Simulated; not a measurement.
# C₄H₁₀BN: one molecule under many settings, part 2 of 2

Gaussian basis; the settings change from run to run. The steps go on from the part before.

**7. r2SCAN50/ANO-RCC-VTZP**

Options: a point charge of 1.00 e beside it, D3(BJ) dispersion, high accuracy, the search for lower states set to light.

in.yaml

```yaml
crystal:
  periodic: [false, false, false]
  atoms:
    - {symbol: C, position_ang: [-0.419391, -1.654745, 2.588119]}
    - {symbol: C, position_ang: [-0.087353, -0.817315, 1.460931]}
    - {symbol: N, position_ang: [0.182764, -0.151085, 0.573052]}
    - {symbol: B, position_ang: [0.535099, 0.756656, -0.661335]}
    - {symbol: C, position_ang: [0.827888, -0.242497, -1.896917]}
    - {symbol: C, position_ang: [-0.720142, 1.751835, -0.872582]}
    - {symbol: H, position_ang: [-1.419077, -1.409134, 2.950287]}
    - {symbol: H, position_ang: [-0.396099, -2.704091, 2.289463]}
    - {symbol: H, position_ang: [0.300957, -1.496184, 3.392506]}
    - {symbol: H, position_ang: [1.537932, 1.337936, -0.277497]}
    - {symbol: H, position_ang: [1.640657, -0.950502, -1.704226]}
    - {symbol: H, position_ang: [-0.056469, -0.820496, -2.191162]}
    - {symbol: H, position_ang: [1.123895, 0.349769, -2.768375]}
    - {symbol: H, position_ang: [-0.494876, 2.435331, -1.697160]}
    - {symbol: H, position_ang: [-1.639996, 1.219599, -1.143400]}
    - {symbol: H, position_ang: [-0.938789, 2.372523, 0.002593]}
basis:
  gaussian: {orbitals: ANO-RCC-VTZP, point_charges: [{charge: 1.00, position_ang: [4.383, -0.200, -0.067]}]}
hamiltonian: {xc: {name: r2SCAN50}, dispersion: d3bj}
accuracy: high
scf: {lower_state_search: light}
```

Run with:

```console
$ dft run in.yaml --threads 4 --pin off --events-out ev --progress --plain --max-ram 11315MiB
```

Log:

```text
Warning: the engine holds no damping parameters fitted to this dispersion correction and functional, so the run takes those fitted to r2scan50 beside the three-body term, which d3bj leaves out (hamiltonian.dispersion, under Limitations)
Functional definition: r2SCAN50
  name "r2SCAN50"
  cite "Bursch, Neugebauer, Ehlert & Grimme, J. Chem. Phys. 156, 134105 (2022) doi:10.1063/5.0086040"
  cite "Furness, Kaplan, Ning, Perdew & Sun, J. Phys. Chem. Lett. 11, 8208 (2020) doi:10.1021/acs.jpclett.0c02405"
  cite "Furness, Kaplan, Ning, Perdew & Sun, J. Phys. Chem. Lett. 11, 9248 (2020) doi:10.1021/acs.jpclett.0c03077"
  parent r2scan
  parameter a = 0.5
  parameter k0 = 0.174
  parameter k1 = 0.065
  parameter a1 = 4.9479
  exchange = (1 - a)*r2scan_x(k0 = k0, k1 = k1, a1 = a1) + a*exact_x
  correlation = r2scan_c
6204 factors; integrals over basis functions are off by at most 2.8e-9 eV
mean field evaluation 1: about -6467.6855 eV, gradient 6.5e1 eV
mean field evaluation 2: about -6466.4100 eV, gradient 7.0e1 eV
mean field evaluation 4: about -6477.4104 eV, gradient 4.0e0 eV
mean field evaluation 8: about -6477.9371 eV, gradient 4.6e-1 eV
mean field evaluation 16: about -6477.9373 eV, gradient 7.4e-5 eV
mean field -6477.93730545 eV, -238.0598050717 hartree, gradient 3.8e-8 eV, S^2 0.000000; 0 other end points of the search recorded, 0 dependent functions left out
reference -6477.93730693 eV, -238.0598051260 hartree; 23, 23 occupied and 297, 297 virtual orbitals, 6204 factors
Total energy: -6478.04861467 eV, -238.0638956099 hartree
Relativity: scalar
```

Wall time 2 min (4 threads of Arm Neoverse V2, shared host); peak memory 4.5 GiB.

**8. PBE0-DH/def2-TZVPD**

Options: the search for lower states set to light.

Edit in.yaml of step 7 so:

```diff
@@ -20,5 +20,4 @@
 basis:
-  gaussian: {orbitals: ANO-RCC-VTZP, point_charges: [{charge: 1.00, position_ang: [4.383, -0.200, -0.067]}]}
-hamiltonian: {xc: {name: r2SCAN50}, dispersion: d3bj}
-accuracy: high
+  gaussian: {orbitals: def2-TZVPD}
+hamiltonian: {xc: {name: PBE0-DH}}
 scf: {lower_state_search: light}
```

Same command.

Log:

```text
Functional definition: PBE0-DH
  name "PBE0-DH"
  cite "Brémond & Adamo, J. Chem. Phys. 135, 024106 (2011) doi:10.1063/1.3604569"
  cite "Perdew, Burke & Ernzerhof, Phys. Rev. Lett. 77, 3865 (1996) doi:10.1103/PhysRevLett.77.3865"
  parameter a = 1/2
  parameter c = 1/8
  exchange = (1 - a)*pbe_x + a*exact_x
  correlation = (1 - c)*pbe_c + c*(mp2_os + mp2_ss)
2154 factors; integrals over basis functions are off by at most 7.8e-4 eV
mean field evaluation 1: about -6457.6156 eV, gradient 6.6e1 eV
mean field evaluation 2: about -6457.6451 eV, gradient 6.6e1 eV
mean field evaluation 4: about -6467.0303 eV, gradient 1.8e1 eV
mean field evaluation 8: about -6467.7089 eV, gradient 1.1e0 eV
mean field evaluation 16: about -6467.7122 eV, gradient 1.2e-4 eV
mean field -6467.71216057 eV, -237.6840379282 hartree, gradient 6.7e-6 eV, S^2 0.000000; 0 other end points of the search recorded, 0 dependent functions left out
6 core orbitals not correlated: weight in the atoms' cores, before any rotation towards them, 1.000 or more for the frozen orbitals, at most 0.000 for the correlated occupied ones
reference -6467.71219123 eV, -237.6840390550 hartree; 17, 17 occupied and 289, 289 virtual orbitals, 2154 factors
second order -33.01667981 eV of doubles, -0.00000000 eV of singles
Total energy: -6471.83927621 eV, -237.8357066304 hartree
```

It took 10 s on 4 threads of Arm Neoverse V2, shared host; peak memory 1.3 GiB.

**9. r2SCAN0/x2c-TZVPPall**

This run has charge +1, multiplicity 2, coordinates scaled by 0.92, D4 dispersion.

in.yaml

```yaml
crystal:
  periodic: [false, false, false]
  atoms:
    - {symbol: C, position_ang: [-0.385840, -1.522365, 2.381069]}
    - {symbol: C, position_ang: [-0.080364, -0.751929, 1.344057]}
    - {symbol: N, position_ang: [0.168143, -0.138998, 0.527208]}
    - {symbol: B, position_ang: [0.492291, 0.696124, -0.608428]}
    - {symbol: C, position_ang: [0.761657, -0.223097, -1.745164]}
    - {symbol: C, position_ang: [-0.662531, 1.611688, -0.802776]}
    - {symbol: H, position_ang: [-1.305551, -1.296404, 2.714264]}
    - {symbol: H, position_ang: [-0.364411, -2.487763, 2.106306]}
    - {symbol: H, position_ang: [0.276880, -1.376489, 3.121106]}
    - {symbol: H, position_ang: [1.414898, 1.230901, -0.255297]}
    - {symbol: H, position_ang: [1.509404, -0.874462, -1.567888]}
    - {symbol: H, position_ang: [-0.051952, -0.754856, -2.015869]}
    - {symbol: H, position_ang: [1.033984, 0.321787, -2.546905]}
    - {symbol: H, position_ang: [-0.455286, 2.240504, -1.561387]}
    - {symbol: H, position_ang: [-1.508796, 1.122031, -1.051928]}
    - {symbol: H, position_ang: [-0.863686, 2.182721, 0.002385]}
basis:
  gaussian: {orbitals: x2c-TZVPPall}
total_charge: 1
magnetization: {spin_polarized: true, initial_magnetization: 1}
hamiltonian: {xc: {name: r2SCAN0}, dispersion: d4}
output: {forces: true}
```

Launched as before.

Log:

```text
Functional definition: r2SCAN0
  name "r2SCAN0"
  cite "Bursch, Neugebauer, Ehlert & Grimme, J. Chem. Phys. 156, 134105 (2022) doi:10.1063/5.0086040"
  cite "Furness, Kaplan, Ning, Perdew & Sun, J. Phys. Chem. Lett. 11, 8208 (2020) doi:10.1021/acs.jpclett.0c02405"
  cite "Furness, Kaplan, Ning, Perdew & Sun, J. Phys. Chem. Lett. 11, 9248 (2020) doi:10.1021/acs.jpclett.0c03077"
  parent r2scan
  parameter a = 0.25
  parameter k0 = 0.174
  parameter k1 = 0.065
  parameter a1 = 4.9479
  exchange = (1 - a)*r2scan_x(k0 = k0, k1 = k1, a1 = a1) + a*exact_x
  correlation = r2scan_c
1635 factors; their error is unknown
mean field evaluation 1: about -6444.8573 eV, gradient 7.1e1 eV
mean field evaluation 2: about -6440.2423 eV, gradient 7.4e1 eV
mean field evaluation 4: about -6465.4803 eV, gradient 5.2e0 eV
mean field evaluation 8: about -6465.5957 eV, gradient 3.5e-1 eV
mean field evaluation 16: about -6465.5987 eV, gradient 4.8e-3 eV
mean field evaluation 32: about -6465.5987 eV, gradient 1.6e-5 eV
mean field -6465.59868191 eV, -237.6063690198 hartree, gradient 3.3e-6 eV, S^2 0.758388; 2 other end points of the search recorded, 0 dependent functions left out
the calculation of the forces begins
reference -6465.59869471 eV, -237.6063694905 hartree; 23, 22 occupied and 303, 304 virtual orbitals, 1635 factors
Total energy: -6465.68169176 eV, -237.6094195757 hartree
Relativity: scalar
Atom 0 at    -0.385840    -1.522365     2.381069 Å, force    -0.413122    -0.719617     0.764299 eV/Å
Atom 1 at    -0.080364    -0.751929     1.344057 Å, force    -2.486464    -6.283234     8.469897 eV/Å
Atom 2 at     0.168143    -0.138998     0.527208 Å, force     3.421914     7.759675    -9.922273 eV/Å
Atom 3 at     0.492291     0.696124    -0.608428 Å, force    -4.574996    -3.407506    -0.278307 eV/Å
Atom 4 at     0.761657    -0.223097    -1.745164 Å, force     2.855809     0.613239    -0.128288 eV/Å
Atom 5 at    -0.662531     1.611688    -0.802776 Å, force     1.467802     2.401204     0.791092 eV/Å
Atom 6 at    -1.305551    -1.296404     2.714264 Å, force    -3.350549     0.762374     1.359452 eV/Å
Atom 7 at    -0.364411    -2.487763     2.106306 Å, force     0.088171    -3.591618    -0.862221 eV/Å
Atom 8 at     0.276880    -1.376489     3.121106 Å, force     2.398848     0.469265     2.796661 eV/Å
Atom 9 at     1.414898     1.230901    -0.255297 Å, force     3.393525     2.501119     0.258372 eV/Å
Atom 10 at     1.509404    -0.874462    -1.567888 Å, force     2.507902    -2.484659     0.269048 eV/Å
Atom 11 at    -0.051952    -0.754856    -2.015869 Å, force    -3.297619    -1.716752    -0.196612 eV/Å
Atom 12 at     1.033984     0.321787    -2.546905 Å, force     1.032081     1.832814    -2.783685 eV/Å
Atom 13 at    -0.455286     2.240504    -1.561387 Å, force     0.700956     2.259464    -2.564434 eV/Å
Atom 14 at    -1.508796     1.122031    -1.051928 Å, force    -2.680797    -2.511697    -0.605208 eV/Å
Atom 15 at    -0.863686     2.182721     0.002385 Å, force    -1.063461     2.115929     2.632209 eV/Å
Dipole moment:    -0.038971    -0.327570     0.578530 e Å
```

Run time: 49 s. Hardware: 4 threads of Arm Neoverse V2, shared host; peak memory 1.9 GiB.

Largest force 13.053 eV/Å, ⟨S²⟩ 0.758.

**10. wPBEh/6-31G**

Set apart from the defaults: high accuracy.

in.yaml

```yaml
crystal:
  periodic: [false, false, false]
  atoms:
    - {symbol: C, position_ang: [-0.419391, -1.654745, 2.588119]}
    - {symbol: C, position_ang: [-0.087353, -0.817315, 1.460931]}
    - {symbol: N, position_ang: [0.182764, -0.151085, 0.573052]}
    - {symbol: B, position_ang: [0.535099, 0.756656, -0.661335]}
    - {symbol: C, position_ang: [0.827888, -0.242497, -1.896917]}
    - {symbol: C, position_ang: [-0.720142, 1.751835, -0.872582]}
    - {symbol: H, position_ang: [-1.419077, -1.409134, 2.950287]}
    - {symbol: H, position_ang: [-0.396099, -2.704091, 2.289463]}
    - {symbol: H, position_ang: [0.300957, -1.496184, 3.392506]}
    - {symbol: H, position_ang: [1.537932, 1.337936, -0.277497]}
    - {symbol: H, position_ang: [1.640657, -0.950502, -1.704226]}
    - {symbol: H, position_ang: [-0.056469, -0.820496, -2.191162]}
    - {symbol: H, position_ang: [1.123895, 0.349769, -2.768375]}
    - {symbol: H, position_ang: [-0.494876, 2.435331, -1.697160]}
    - {symbol: H, position_ang: [-1.639996, 1.219599, -1.143400]}
    - {symbol: H, position_ang: [-0.938789, 2.372523, 0.002593]}
basis:
  gaussian: {orbitals: 6-31G}
hamiltonian: {xc: {name: wPBEh}}
accuracy: high
```

Same command.

Log:

```text
Functional definition: wPBEh
  name "wPBEh"
  cite "Heyd, Scuseria & Ernzerhof, J. Chem. Phys. 118, 8207 (2003) doi:10.1063/1.1564060"
  cite "Krukau, Vydrov, Izmaylov & Scuseria, J. Chem. Phys. 125, 224106 (2006) doi:10.1063/1.2404663"
  cite "Heyd & Scuseria, J. Chem. Phys. 120, 7274 (2004) doi:10.1063/1.1668634"
  cite "Ernzerhof & Perdew, J. Chem. Phys. 109, 3313 (1998) doi:10.1063/1.476928"
  cite "Perdew, Burke & Ernzerhof, Phys. Rev. Lett. 77, 3865 (1996) doi:10.1103/PhysRevLett.77.3865"
  parent pbe
  parameter a = 0.25
  parameter omega = 0.11/bohr
  exchange = wpbe_x - a*pbe_x_sr(omega) + a*exact_x_sr(omega)
  correlation = pbe_c
2026 factors; integrals over basis functions are off by at most 4.6e-9 eV
137 factors; integrals over basis functions are off by at most 8.3e-10 eV
mean field evaluation 1: about -6457.0090 eV, gradient 6.6e1 eV
mean field evaluation 2: about -6440.7687 eV, gradient 1.0e2 eV
mean field evaluation 4: about -6467.6089 eV, gradient 7.0e0 eV
mean field evaluation 8: about -6468.0604 eV, gradient 1.1e0 eV
mean field evaluation 16: about -6468.0644 eV, gradient 1.5e-4 eV
mean field -6468.06440002 eV, -237.6969824891 hartree, gradient 4.3e-8 eV, S^2 0.000000; 0 other end points of the search recorded, 0 dependent functions left out
reference -6468.06440315 eV, -237.6969826043 hartree; 23, 23 occupied and 51, 51 virtual orbitals, 2026 factors
Total energy: -6468.06440315 eV, -237.6969826043 hartree
```

Run time: 2.5 s. Hardware: 4 threads of Arm Neoverse V2, shared host.

**11. All runs side by side**

```
                level  charge  multiplicity               geometry  functions  energy (eV)   time
      B3LYP/def2-SVPD      -1             2                 shaken        200    -6472.470   14 s
         wB97/cc-pVTZ       0             1                 shaken        320    -6477.920  7.5 s
    rPW86-PBE/pcseg-2       0             1                 scaled        320    -6487.161   16 s
        B97M-V/6-31G*       0             1                relaxed        110    -6477.296  5.5 s
           PBE/6-31G*       0             1                relaxed        110    -6468.140  1.8 s
r2SCAN50/ANO-RCC-VTZP       0             1  relaxed, point charge        320    -6478.049  2 min
   PBE0-DH/def2-TZVPD       0             1                relaxed        312    -6471.839   10 s
 r2SCAN0/x2c-TZVPPall       1             2                 scaled        326    -6465.682   49 s
          wPBEh/6-31G       0             1                relaxed         74    -6468.064  2.5 s
```

**12. Summary of results**

This closing draws on all 2 parts.

| quantity | value |
| --- | --- |
| runs | 9 |
| quickest | PBE/6-31G*, 1.8 s |
| slowest | r2SCAN50/ANO-RCC-VTZP, 2 min |
| spread of total energies, same state and geometry | 9.2 eV |
| dipole, same state and geometry | 6.56 to 6.91 D |

In words: Run time spans a factor of 66, from PBE/6-31G* to r2SCAN50/ANO-RCC-VTZP. The jobs differ in tasks and options as well as level. Total energies at one charge and spin differ by 9 eV between levels, so only differences within one level mean anything. At the PBE0-D4/def2-TZVP geometry and in the same state, the sound runs without point charges leave forces up to 3.23 eV/Å (PBE/6-31G*), against 14.3 eV/Å where the atoms were moved.
